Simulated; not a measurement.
# Ga2Pt: scans of the energy surface

The task, for Ga2Pt: break the symmetry and see whether a relaxation comes back and disturb the structure and relax it again.

Computed with an electronic-structure code (DFT PBE, scalar-relativistic, plane waves, PAW, unless a step's input says otherwise).

2 further runs of the same task are left out: 2 set aside as unsound or not needed.

## 1. The structure to begin with

It takes space group Fm-3m (No. 225, cubic). Conventional cell: a = 6.008 Å, b = 6.008 Å, c = 6.008 Å, α = 90.00°, β = 90.00°, γ = 90.00°. Around Ga (site symmetry -43m) lie 4 Pt at 2.60 Å. Pt (site symmetry m-3m) is surrounded by 8 Ga at 2.60 Å.

Structure file:

```cif
data_structure
_symmetry_space_group_name_H-M 'P 1'
_symmetry_Int_Tables_number 1
_cell_length_a 4.2484
_cell_length_b 4.2484
_cell_length_c 4.2484
_cell_angle_alpha 60.000
_cell_angle_beta 60.000
_cell_angle_gamma 60.000
_cell_volume 54.22
loop_
_atom_site_label
_atom_site_type_symbol
_atom_site_fract_x
_atom_site_fract_y
_atom_site_fract_z
_atom_site_occupancy
Ga1 Ga 0.25000 0.25000 0.25000 1
Ga2 Ga 0.75000 0.75000 0.75000 1
Pt1 Pt 0.00000 0.00000 0.00000 1
```

This cell was relaxed beforehand with the same method: volume 18.07 Å³/atom, gap on the mesh none (metal).

## 2. Zero of the scan

input.yaml reads:

```yaml
crystal:
  lattice:
    - [0.0, 3.0040912117, 3.0040912117]
    - [3.0040912117, 0.0, 3.0040912117]
    - [3.0040912117, 3.0040912117, 0.0]
  atoms:
    - { symbol: Ga, position: [0.25, 0.25, 0.25] }
    - { symbol: Ga, position: [0.75, 0.75, 0.75] }
    - { symbol: Pt, position: [0.0, 0.0, 0.0] }
basis:
  ecutwfc: 420
kpoints:
  mp_grid: { grid: [10, 10, 10] }
hamiltonian:
  xc: pbe
scf:
  occupations: { method: gaussian, width: 0.15 }
output:
  forces: true
  stress: true
  eigenvalues: true
  write_density: true
  write_potential: true
  elf: true
  volumetric_format: npy
```

Launch:

```sh
$ dft run input.yaml --threads 1 --pin off --max-ram 2560MiB --backend cpu --events-out ev --progress --plain --runs-dir out
```

Log, shortened:

```text
Warning: RAYON_NUM_THREADS=1 ignored (pool sized by the plan → 1); use --threads N
[...]
Pseudopotentials: kind: paw
Pseudopotential: Ga, paw, valence charge 13, recommended cutoff 420 eV (normal), Ga.paw
Pseudopotential: Pt, paw, valence charge 18, recommended cutoff 420 eV (normal), Pt.paw
Functional definition: PBE
[...]
Crystal: 3 atoms, lattice volume = 54.221 Å³
Basis set: ecut = 420 eV, 1067 PW (Γ), exchange–correlation on 60×60×60 points (8 copies of the dense FFT grid, shifted against one another)
Bands: 27, of which v1, the nominal top of the filled ones, is band 22 counted from 1 (21 counted from 0)
Symmetry: 48 space group operations
Space group: Fm-3m (ITA 225), of the structure as read, at distance tolerance 3.8e-5 Å
k-points: 47 of 1000
[...]
SCF iter   1: F=—  HF=-20090.781754 eV  |F-HF|=—  |Δ(HF+E_count)|=         —  Δρ=1.81e-3  dr2=2.19e-3  ethr=1.77e-3  ⟨swp⟩=5.2  Hψ=4778  notcnv=0
[...]
SCF iter   6: F=-20090.782449 eV  HF=-20090.782449 eV  |F-HF|=3.91e-9  |Δ(HF+E_count)|=   8.33e-8  Δρ=2.78e-6  dr2=4.39e-9  ethr=1.63e-10  ⟨swp⟩=7.3  Hψ=7925  notcnv=0
[...]
SCF converged after 6 iterations
Free energy (F): -20090.782449 eV
[...]
E sigma→0 (E₀):  -20090.775743 eV
Entropy (-TS):   -0.013412 eV (-4.471 meV/atom)
Fermi energy:    12.975194 eV
[...]
--- Forces (eV/Å), atoms counted from 1 ---
  atom   1  Ga     0.00000000    -0.00000000     0.00000000
  atom   2  Ga    -0.00000000     0.00000000    -0.00000000
  atom   3  Pt    -0.00000000     0.00000000     0.00000000
[...]
--- Stress (GPa, compression-positive) ---
        0.067880       0.000000       0.000000
       -0.000000       0.067880      -0.000000
       -0.000000       0.000000       0.067880
  P = ⅓ Tr σ = 0.0679 GPa (0.679 kbar)
--- Band table (eV; the first three rows and the last of 47) ---
  k-point 0: bands = ["-85.6369", "-39.8775", "-39.8775", "-39.8775", "-1.9997", "-1.9997", "-1.9090", "-1.9090", "-1.9090", "-1.7576", "-1.7576", "-1.7576", "-1.6373", "-1.6373", "2.2278", "8.2010", "8.2010", "8.2010", "9.8135", "9.8135", "12.8609", "17.9644", "17.9644", "17.9644", [...]
[...]
```

Wall time 4.7 s (1 thread of Arm Neoverse V1, shared host); peak memory 0.36 GiB.

The maps below are laid out on this run's own conventional cell (a, b, c = 6.008, 6.008, 6.008 Å).

Density in a lattice plane of the grid's cell (edges 6.01 and 6.01 Å, at 0.250 of the third edge), which holds Ga.

Values in e/Å³, 12 rows by 12 columns:
```
 0.16  0.19  0.27  0.35  0.26  0.19  0.16  0.19  0.27  0.35  0.26  0.19
 0.17  0.27  1.20  5.61  1.19  0.26  0.17  0.27  1.20  5.61  1.19  0.26
 0.18  0.35  5.61 42.53  5.61  0.35  0.18  0.35  5.61 42.53  5.61  0.35
 0.17  0.26  1.19  5.61  1.20  0.27  0.17  0.26  1.19  5.61  1.20  0.27
 0.16  0.19  0.26  0.35  0.27  0.19  0.16  0.19  0.26  0.35  0.27  0.19
 0.17  0.16  0.17  0.18  0.17  0.16  0.17  0.16  0.17  0.18  0.17  0.16
 0.16  0.19  0.27  0.35  0.26  0.19  0.16  0.19  0.27  0.35  0.26  0.19
 0.17  0.27  1.20  5.61  1.19  0.26  0.17  0.27  1.20  5.61  1.19  0.26
 0.18  0.35  5.61 42.53  5.61  0.35  0.18  0.35  5.61 42.53  5.61  0.35
 0.17  0.26  1.19  5.61  1.20  0.27  0.17  0.26  1.19  5.61  1.20  0.27
 0.16  0.19  0.26  0.35  0.27  0.19  0.16  0.19  0.26  0.35  0.27  0.19
 0.17  0.16  0.17  0.18  0.17  0.16  0.17  0.16  0.17  0.18  0.17  0.16
```
Columns run along the first of these edges and rows up along the second, over one cell in 12 and 12 even steps from the bottom left corner. Atoms in the plane (fractional): Ga at (0.25, 0.25), Ga at (0.75, 0.75), Ga at (0.25, 0.75), Ga at (0.75, 0.25).

ELF in the same plane.

Values, 12 rows by 12 columns:
```
0.30 0.33 0.29 0.26 0.29 0.33 0.30 0.33 0.29 0.26 0.29 0.33
0.33 0.29 0.21 0.09 0.21 0.29 0.33 0.29 0.21 0.09 0.21 0.29
0.34 0.26 0.09 0.26 0.09 0.26 0.34 0.26 0.09 0.26 0.09 0.26
0.33 0.29 0.21 0.09 0.21 0.29 0.33 0.29 0.21 0.09 0.21 0.29
0.30 0.33 0.29 0.26 0.29 0.33 0.30 0.33 0.29 0.26 0.29 0.33
0.29 0.30 0.33 0.34 0.33 0.30 0.29 0.30 0.33 0.34 0.33 0.30
0.30 0.33 0.29 0.26 0.29 0.33 0.30 0.33 0.29 0.26 0.29 0.33
0.33 0.29 0.21 0.09 0.21 0.29 0.33 0.29 0.21 0.09 0.21 0.29
0.34 0.26 0.09 0.26 0.09 0.26 0.34 0.26 0.09 0.26 0.09 0.26
0.33 0.29 0.21 0.09 0.21 0.29 0.33 0.29 0.21 0.09 0.21 0.29
0.30 0.33 0.29 0.26 0.29 0.33 0.30 0.33 0.29 0.26 0.29 0.33
0.29 0.30 0.33 0.34 0.33 0.30 0.29 0.30 0.33 0.34 0.33 0.30
```
Columns run along the first of these edges and rows up along the second, over one cell in 12 and 12 even steps from the bottom left corner. Atoms in the plane (fractional): Ga at (0.25, 0.25), Ga at (0.75, 0.75), Ga at (0.25, 0.75), Ga at (0.75, 0.25).

Both are smooth fields of the valence electrons: close to the nuclei they are not physical.

Reference values: F = -20090.7824 eV; pressure 0.07 GPa; largest force 0.000 eV/Å; gap on the mesh none (metal).

## 3. The disturbance

All atoms moved at random, sigma 0.25 Å a component. Displacements in the unstrained cell, with the mean shift removed:

```csv
atom,ux (Å),uy (Å),uz (Å)
Ga1,0.101,-0.123,0.096
Ga2,-0.115,0.449,0.071
Pt3,0.014,-0.326,-0.167
```

## 4. Single point of the disturbed structure

input.yaml, as its differences from that of step 2:

```diff
@@ -6,5 +6,5 @@
   atoms:
-    - { symbol: Ga, position: [0.25, 0.25, 0.25] }
-    - { symbol: Ga, position: [0.75, 0.75, 0.75] }
-    - { symbol: Pt, position: [0.0, 0.0, 0.0] }
+    - { symbol: Ga, position: [0.2287465115, 0.303234904, 0.2304153797] }
+    - { symbol: Ga, position: [0.8556483071, 0.6678497977, 0.7938465492] }
+    - { symbol: Pt, position: [-0.0843948186, 0.0289152983, -0.0242619289] }
 basis:
```

Launch:

```sh
$ dft run input.yaml --threads 1 --pin off --max-ram 2560MiB --backend cpu --events-out ev --progress --plain --runs-dir out
```

Log, shortened:

```text
Warning: RAYON_NUM_THREADS=1 ignored (pool sized by the plan → 1); use --threads N
[...]
[... 4 set-up lines as earlier in the session ...]
[...]
Crystal: 3 atoms, lattice volume = 54.221 Å³
Basis set: ecut = 420 eV, 1067 PW (Γ), exchange–correlation on 60×60×60 points (8 copies of the dense FFT grid, shifted against one another)
Bands: 27, of which v1, the nominal top of the filled ones, is band 22 counted from 1 (21 counted from 0)
Symmetry: 1 space group operations
Space group: P1 (ITA 1), of the structure as read, at distance tolerance 3.8e-5 Å
k-points: 504 of 1000 (time reversal used)
[...]
SCF iter   1: F=—  HF=-20089.276274 eV  |F-HF|=—  |Δ(HF+E_count)|=         —  Δρ=3.37e-3  dr2=6.30e-3  ethr=1.77e-3  ⟨swp⟩=5.1  Hψ=52484  notcnv=0
[...]
SCF iter   6: F=-20089.276693 eV  HF=-20089.276693 eV  |F-HF|=1.30e-8  |Δ(HF+E_count)|=   5.51e-8  Δρ=5.75e-6  dr2=1.37e-8  ethr=2.27e-10  ⟨swp⟩=10.0  Hψ=95561  notcnv=0
[...]
SCF converged after 6 iterations
Free energy (F): -20089.276693 eV
[...]
E sigma→0 (E₀):  -20089.270030 eV
Entropy (-TS):   -0.013326 eV (-4.442 meV/atom)
Fermi energy:    13.018978 eV
[...]
--- Forces (eV/Å), atoms counted from 1 ---
  atom   1  Ga     0.28679989     0.94580636    -0.90642103
  atom   2  Ga    -1.94455488    -3.78017547    -0.95232980
  atom   3  Pt     1.65774463     2.83437392     1.85876681
[...]
--- Stress (GPa, compression-positive) ---
       22.374165       0.690373      16.488751
        0.690373      13.627457       3.645697
       16.488751       3.645697      17.310565
  P = ⅓ Tr σ = 17.7707 GPa (177.707 kbar)
--- Band table (eV; the first three rows and the last of 504) ---
[... band rows left out ...]
[...]
```

Run time: 88 s. Hardware: 1 thread of Arm Neoverse V1, shared host; peak memory 0.83 GiB.

Density in a lattice plane of the grid's cell (edges 4.25 and 4.25 Å, at 0.029 of the third edge), which holds Pt.

Ten even steps from ' ' (0.08 e/Å³) to '@' (11.56 e/Å³):
```
%%++--..                          ..::==##@@@@@@
%%**--::                            ..::==**%%%%
**++--::                              ..::--++**
----::..                                  ..::--
......                                        ..
                                                
                                                
                                                
                                                
                                                
                                                
                                                
                                                
                                                
                                                
                                    ........    
                                  ..::------::..
::..                            ..::--++****++--
==::..                          ..::==**%%%%%%**
##==::                            ..--**%%@@@@@@
```
Columns run along the first of these edges and rows up along the second, over one cell in 24 and 20 even steps from the bottom left corner. Atoms in the plane (fractional): Pt at (0.92, 0.98).

ELF in the same plane.

Ten even steps from '0' (0.15) to '9' (0.68):
```
997532211111234334689999
998642211001233444468999
998643221000123444446789
776542221000012344444567
555432221100012234444444
333332221100001223444433
333333322100000122334444
444444332110000112233444
444444333211000011223334
333333222221111111222233
233222222222222122222222
222211122223332222222222
222211112223443332222222
222211112223444332222222
222221111223444333333322
222222111223444334555543
322222222223444445678765
643222222223444346789998
864322222223444346899999
986432211112344345799999
```
Columns run along the first of these edges and rows up along the second, over one cell in 24 and 20 even steps from the bottom left corner. Atoms in the plane (fractional): Pt at (0.92, 0.98).

Both are smooth fields of the valence electrons: close to the nuclei they are not physical.

Maxima of ELF outside the ion cores: 0.47 between the atoms, 1.3 Å from Ga.

## 5. The disturbance

Cell sheared at random, sigma 0.03, atoms nudged by 0.01 Å. Displacements in the unstrained cell, with the mean shift removed:

| atom | ux (Å) | uy (Å) | uz (Å) |
| --- | --- | --- | --- |
| Ga1 | 0.004 | 0.003 | 0.006 |
| Ga2 | -0.002 | -0.008 | 0.001 |
| Pt3 | -0.002 | 0.005 | -0.007 |

Strain (xx, yy, zz, yz, xz, xy; engineering shear): (-0.0305, 0.0037, 0.0268, -0.0286, -0.0483, 0.0136).

## 6. The disturbed cell, one point

input.yaml reads:

```yaml
crystal:
  lattice:
    - [-0.0520256871, 2.9722986212, 3.0417458754]
    - [2.8398742401, -0.0224775986, 3.0121977868]
    - [2.9328159367, 3.0356922292, -0.1154192951]
  atoms:
    - { symbol: Ga, position: [0.2508553883, 0.2512418809, 0.2499902971] }
    - { symbol: Ga, position: [0.7491961596, 0.7510487952, 0.7482803915] }
    - { symbol: Pt, position: [-5.15479e-05, -0.0022906761, 0.0017293115] }
basis:
  ecutwfc: 420
kpoints:
  mp_grid: { grid: [10, 10, 10] }
hamiltonian:
  xc: pbe
scf:
  occupations: { method: gaussian, width: 0.15 }
output:
  forces: true
  stress: true
  eigenvalues: true
```

Launch:

```sh
$ dft run input.yaml --threads 1 --pin off --max-ram 2560MiB --backend cpu --events-out ev --progress --plain --runs-dir out
```

Log, shortened:

```text
Warning: RAYON_NUM_THREADS=1 ignored (pool sized by the plan → 1); use --threads N
[...]
[... 4 set-up lines as earlier in the session ...]
[...]
Crystal: 3 atoms, lattice volume = 54.131 Å³
Basis set: ecut = 420 eV, 1053 PW (Γ), exchange–correlation on 60×60×60 points (8 copies of the dense FFT grid, shifted against one another)
Bands: 27, of which v1, the nominal top of the filled ones, is band 22 counted from 1 (21 counted from 0)
[... 2 set-up lines as earlier in the session ...]
k-points: 504 of 1000 (time reversal used)
[...]
SCF iter   1: F=—  HF=-20090.737538 eV  |F-HF|=—  |Δ(HF+E_count)|=         —  Δρ=1.95e-3  dr2=2.19e-3  ethr=1.77e-3  ⟨swp⟩=5.1  Hψ=51290  notcnv=0
[...]
SCF iter   6: F=-20090.738302 eV  HF=-20090.738302 eV  |F-HF|=5.14e-9  |Δ(HF+E_count)|=   6.38e-8  Δρ=3.47e-6  dr2=8.18e-9  ethr=2.22e-10  ⟨swp⟩=4.1  Hψ=53791  notcnv=0
[...]
SCF converged after 6 iterations
Free energy (F): -20090.738302 eV
[...]
E sigma→0 (E₀):  -20090.731415 eV
Entropy (-TS):   -0.013774 eV (-4.591 meV/atom)
Fermi energy:    12.986693 eV
[...]
--- Forces (eV/Å), atoms counted from 1 ---
  atom   1  Ga     0.13631747     0.31548066    -0.12406906
  atom   2  Ga    -0.17386845    -0.27018075     0.04740206
  atom   3  Pt     0.03755272    -0.04530566     0.07667141
[...]
--- Stress (GPa, compression-positive) ---
        1.683588      -0.586015       3.102007
       -0.586015       0.535949       1.783357
        3.102007       1.783357      -0.162596
  P = ⅓ Tr σ = 0.6856 GPa (6.856 kbar)
--- Band table (eV; the first three rows and the last of 504) ---
[... band rows left out ...]
[...]
```

Run time: 65 s. Hardware: 1 thread of Arm Neoverse V1, shared host; peak memory 0.85 GiB.

## 7. Variant: scf.algorithm direct_min

input.yaml, as its differences from that of step 6:

```diff
@@ -17,5 +17,6 @@
   occupations: { method: gaussian, width: 0.15 }
+  algorithm: direct_min
 output:
   forces: true
+  eigenvalues: true
   stress: true
-  eigenvalues: true
```

Launch:

```sh
$ dft run input.yaml --threads 1 --pin off --max-ram 2560MiB --backend cpu --events-out ev --progress --plain --runs-dir out
```

Log, shortened:

```text
Warning: RAYON_NUM_THREADS=1 ignored (pool sized by the plan → 1); use --threads N
[...]
[... 4 set-up lines as earlier in the session ...]
[...]
Crystal: 3 atoms, lattice volume = 54.131 Å³
Basis set: ecut = 420 eV, 1053 PW (Γ), exchange–correlation on 60×60×60 points (8 copies of the dense FFT grid, shifted against one another)
Bands: 27, of which v1, the nominal top of the filled ones, is band 22 counted from 1 (21 counted from 0)
[... 2 set-up lines as earlier in the session ...]
k-points: 504 of 1000 (time reversal used)
[...]
SCF iter   1: F=—  HF=-20090.737872 eV  |F-HF|=—  |Δ(HF+E_count)|=         —  Δρ=1.93e-3  dr2=2.17e-3  ethr=1.77e-3  ⟨swp⟩=5.8  Hψ=54280  notcnv=0
[...]
SCF iter   5: F=-20090.738301 eV  HF=-20090.738302 eV  |F-HF|=7.64e-8  |Δ(HF+E_count)|=   2.24e-7  Δρ=8.78e-6  dr2=2.32e-8  ethr=3.92e-9  ⟨swp⟩=3.3  Hψ=28208  notcnv=0
[...]
SCF converged after 5 iterations
Stability not checked: this state was not tested for a lower state beside it, because a direct minimisation reached the state, and no test of it is asked (direct_minimisation; see scf.lower_state_search)
Free energy (F): -20090.738301 eV
[...]
E sigma→0 (E₀):  -20090.731415 eV
Entropy (-TS):   -0.013773 eV (-4.591 meV/atom)
Fermi energy:    12.986748 eV
[...]
--- Forces (eV/Å), atoms counted from 1 ---
  atom   1  Ga     0.13633390     0.31550034    -0.12408991
  atom   2  Ga    -0.17388537    -0.27019885     0.04742178
  atom   3  Pt     0.03755184    -0.04530380     0.07667086
[...]
--- Stress (GPa, compression-positive) ---
        1.683571      -0.586082       3.102127
       -0.586082       0.535905       1.783423
        3.102128       1.783424      -0.162645
  P = ⅓ Tr σ = 0.6856 GPa (6.856 kbar)
--- Band table (eV; the first three rows and the last of 504) ---
[... band rows left out ...]
[...]
```

Run time: 2.7 min. Hardware: 1 thread of Arm Neoverse V1, shared host; peak memory 1.7 GiB.

| run | ending | energy change | pressure (GPa) | gap (eV) | force (eV/Å) | cycles | time |
| --- | --- | --- | --- | --- | --- | --- | --- |
| step 6 | converged | 0 | 0.7 | 0.00 | 0.37 | 6 | 65 s |
| variant | converged | 0.0 meV/atom | 0.7 | 0.00 | 0.37 | 5 | 2.7 min |

Same state: the changed solver leaves the energy within 0.5 meV/atom. Cost: 5 SCF cycles against 6, 2.7 min against 65 s.

(Part 1 of 2 ends here.)
